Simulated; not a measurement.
# YSe2: a trial structure relaxed, part 3 of 3

Where does YSe2 go from the start given, structure listed in a database for this formula (Immm, No. 71)?

DFT PBE, scalar-relativistic, plane waves, PAW. Earlier steps stand in the parts before.

## (4) Variant: symmetry.detect false, xc_grid 2, dispersion d3bj

input.yaml

```yaml
crystal:
  lattice:
    - [-2.0430551256, 2.8502809397, 6.6853514872]
    - [2.0430551256, -2.8502809397, 6.6853514872]
    - [2.0430551256, 2.8502809397, -6.6853514872]
  atoms:
    - { symbol: "Y", position: [0.8494968256, 0.8494968256, 0.0] }
    - { symbol: "Y", position: [0.1505031744, 0.1505031744, 0.0] }
    - { symbol: Se, position: [0.7062478034, 0.2062478034, 0.5] }
    - { symbol: Se, position: [0.2937521966, 0.7937521966, 0.5] }
    - { symbol: Se, position: [0.7883933132, 0.5, 0.2883933132] }
    - { symbol: Se, position: [0.2116066868, 0.5, 0.7116066868] }
  symmetry: { detect: false }
basis:
  ecutwfc: 420
  xc_grid: 2
kpoints:
  mp_grid: { grid: [10, 10, 10] }
hamiltonian:
  xc: pbe
  dispersion: d3bj
scf:
  occupations: { method: gaussian, width: 0.01 }
output:
  forces: true
  eigenvalues: true
  stress: true
```

On the command line:

```sh
$ dft run input.yaml --threads 1 --pin off --max-ram 2560MiB --backend cpu --events-out ev --progress --plain --runs-dir out
```

The log of the run, shortened:

```text
Warning: RAYON_NUM_THREADS=1 ignored (pool sized by the plan → 1); use --threads N
[...]
Pseudopotentials: kind: paw
Pseudopotential: Y, paw, valence charge 11, recommended cutoff 420 eV (normal), Y.paw
Pseudopotential: Se, paw, valence charge 16, recommended cutoff 420 eV (normal), Se.paw
Functional definition: PBE
[...]
Crystal: 6 atoms, lattice volume = 155.723 Å³
[...]
  atom   3  Se     0.00000004     0.00000010    -0.01080075
  atom   4  Se    -0.00000005    -0.00000004     0.01080071
  atom   5  Se    -0.00000002    -0.02727527     0.00000004
  atom   6  Se    -0.00000000     0.02727538     0.00000002
[...]
--- Stress (GPa, compression-positive) ---
       -2.357160       0.000000       0.000000
        0.000000      -2.343415      -0.000000
        0.000000      -0.000000      -2.368894
  P = ⅓ Tr σ = -2.3565 GPa (-23.565 kbar)
--- Band table (eV; the first three rows and the last of 504) ---
[...]
```

Wall time 6.6 min (1 thread of Arm Neoverse V1, shared host); peak memory 2.4 GiB.

| run | ending | energy change | pressure (GPa) | gap (eV) | force (eV/Å) | cycles | time |
| --- | --- | --- | --- | --- | --- | --- | --- |
| step 3 | converged | 0 | 0.0 | 0.17 | 0.00 | - | 8.1 min |
| variant | converged | -364.3 meV/atom (offset of the dispersion model) | -2.4 | 0.17 | 0.03 | 7 | 6.6 min |

Changing the use of symmetry and dispersion term moves the energy by -364.3 meV/atom, and the pressure goes from 0.0 to -2.4 GPa and the largest force goes from 0.00 to 0.03 eV/Å. The dispersion term adds attraction between atoms and pulls the pressure down.

## (5) Results

The summary covers parts 1 to 3. Changes of volume or cell count from the first structure of part 1.

Formation energies count from the elements, computed with the same settings in runs not shown here.

| quantity | value |
| --- | --- |
| cell (conventional) | a = 4.086 Å, b = 5.701 Å, c = 13.371 Å, α = 90.00°, β = 90.00°, γ = 90.00° |
| space group | Immm (No. 71) |
| volume | 25.95 Å³/atom |
| gap on the mesh | 0.17 eV |
| formation energy from the elements | -1.561 eV/atom |

In words: The space group stayed Immm, and from the first guess the volume went from 25.77 to 25.95 Å³/atom. With -1.56 eV/atom it lies under the elements, which doesn't yet make it stable against other compounds of them.
